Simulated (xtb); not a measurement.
# GFN1-xTB run of HBr (hydrogen bromide)

Aim: the vertical ionisation energy of HBr (hydrogen bromide) at GFN1-xTB, from 2 runs. 

The calculation is run with xtb 6.7.1.

3 further runs of the same task are left out: 3 set aside as unsound or not needed.

**Measured values to compare with.**

From NIST CCCBDB, for the gas: dipole moment 0.83 D.

How close the calculation comes is told below.

## 1. Starting point

The species is HBr (2 atoms), meant as a singlet with charge 0. SMILES: `Br`. The shape is that of a PBE0-D4/def2-TZVP optimisation.

Bond lengths: Br1–H2 1.420 Å.

## 2. Energy and gradient at GFN1-xTB

Contents of detailed.inp:

```
$chrg 0
$spin 0
$end
```

Contents of coord:

```
$coord angs
    -0.6032200     0.2179600    -0.3050500  Br
     0.6032200    -0.2179600     0.3050500  H
$end
```

Started as:

```bash
$ xtb coord --grad --json --input detailed.inp --gfn 1 | tee run.log
```

Standard output:

```text
* xtb version 6.7.1
[...]
          :  # basis functions                  12          :
[...]
          :  # electrons                         8          :
[...]
          :  Hamiltonian                  GFN1-xTB          :
[...]
          :  net charge                          0          :
          :  unpaired electrons                  0          :
[...]
   *** convergence criteria satisfied after 6 iterations ***
[...]
         ::                     SUMMARY                     ::
         :::::::::::::::::::::::::::::::::::::::::::::::::::::
         :: total energy              -4.417965934638 Eh    ::
         :: gradient norm              0.004420116616 Eh/a0 ::
         :: HOMO-LUMO gap              6.420783687363 eV    ::
         ::.................................................::
         :: SCC energy                -4.430817952420 Eh    ::
         :: -> electrostatic           0.003462911656 Eh    ::
         :: repulsion energy           0.012987781957 Eh    ::
         :: dispersion energy         -0.000135764175 Eh    ::
         :: halogen bond corr.         0.000000000000 Eh    ::
         :: add. restraining           0.000000000000 Eh    ::
         :: total charge              -0.000000000000 e     ::
         :::::::::::::::::::::::::::::::::::::::::::::::::::::
[...]
         4        2.0000           -0.4324290             -11.7670 (HOMO)
         5                         -0.1964695              -5.3462 (LUMO)
[...]
     #   Z sym  total        # sym  WBO       # sym  WBO       # sym  WBO
 ---------------------------------------------------------------------------
     1  35 Br   0.994 --     2 H    0.994
     2   1 H    0.994 --     1 Br   0.994
 ---------------------------------------------------------------------------
[...]
          | TOTAL ENERGY               -4.417965934638 Eh   |
          | GRADIENT NORM               0.004420116616 Eh/α |
          | HOMO-LUMO GAP               6.420783687363 eV   |
           -------------------------------------------------
[...]
```

Standard error:

```text
normal termination of xtb
```

Run time: 0.048 s. Hardware: 1 thread of AMD EPYC 7R43 (Zen 3), shared host.

## 3. The doublet cation

Contents of struc.tmol:

```
$coord
     -1.139920592897      0.411884706123     -0.576460954317  br
      1.139920592897     -0.411884706123      0.576460954317  h
$end
```

Started as:

```bash
$ xtb struc.tmol --gfn 1 --grad -c 1 --uhf 1 | tee struc.out
```

Standard output:

```text
* xtb version 6.7.1
[...]
          :  # basis functions                  12          :
[...]
          :  # electrons                         7          :
[...]
          :  Hamiltonian                  GFN1-xTB          :
[...]
          :  net charge                          1          :
          :  unpaired electrons                  1          :
[...]
   *** convergence criteria satisfied after 7 iterations ***
[...]
         ::                     SUMMARY                     ::
         :::::::::::::::::::::::::::::::::::::::::::::::::::::
         :: total energy              -3.735077799881 Eh    ::
         :: gradient norm              0.034240133322 Eh/a0 ::
         :: HOMO-LUMO gap              7.114077254381 eV    ::
         ::.................................................::
         :: SCC energy                -3.747929817662 Eh    ::
         :: -> electrostatic           0.214625396311 Eh    ::
         :: repulsion energy           0.012987781957 Eh    ::
         :: dispersion energy         -0.000135764175 Eh    ::
         :: halogen bond corr.         0.000000000000 Eh    ::
         :: add. restraining           0.000000000000 Eh    ::
         :: total charge               1.000000000000 e     ::
         :::::::::::::::::::::::::::::::::::::::::::::::::::::
[...]
         4        1.5000           -0.9331842             -25.3932 (HOMO)
         5                         -0.6717467             -18.2792 (LUMO)
[...]
     #   Z sym  total        # sym  WBO       # sym  WBO       # sym  WBO
 ---------------------------------------------------------------------------
     1  35 br   0.779 --     2 h    0.779
     2   1 h    0.779 --     1 br   0.779
 ---------------------------------------------------------------------------
[...]
          | TOTAL ENERGY               -3.735077799881 Eh   |
          | GRADIENT NORM               0.034240133322 Eh/α |
          | HOMO-LUMO GAP               7.114077254381 eV   |
           -------------------------------------------------
[...]
```

Standard error:

```text
normal termination of xtb
```

It took 0.052 s on 1 thread of AMD EPYC 7R43 (Zen 3), shared host.

## 4. What came out

Level: GFN1-xTB.

| quantity | value |
| --- | --- |
| singlet HBr: total energy | -4.41797 Eh |
| singlet HBr: dipole moment | 1.33 D |
| singlet HBr: HOMO energy | -11.77 eV |
| singlet HBr: LUMO energy | -5.35 eV |
| singlet HBr: HOMO–LUMO gap | 6.42 eV |
| singlet HBr: dispersion energy | -0.36 kJ/mol |
| singlet HBr: largest force on an atom | 0.161 eV/Å |
| doublet cation: total energy | -3.73508 Eh |
| doublet cation: HOMO energy (partly filled) | -25.39 eV |
| doublet cation: LUMO energy | -18.28 eV |
| doublet cation: dispersion energy | -0.36 kJ/mol |
| doublet cation: largest force on an atom | 1.245 eV/Å |
| vertical ionisation energy (to the doublet cation) | 18.582 eV |

**Reading.** The vertical ionisation energy comes to 18.58 eV (1793 kJ/mol). xTB total energies overstate such differences by several eV unless an empirical shift is taken off; none is applied here. The measured dipole moment is 0.83 D (NIST CCCBDB); the computed value is 0.50 D (60 %) too high.
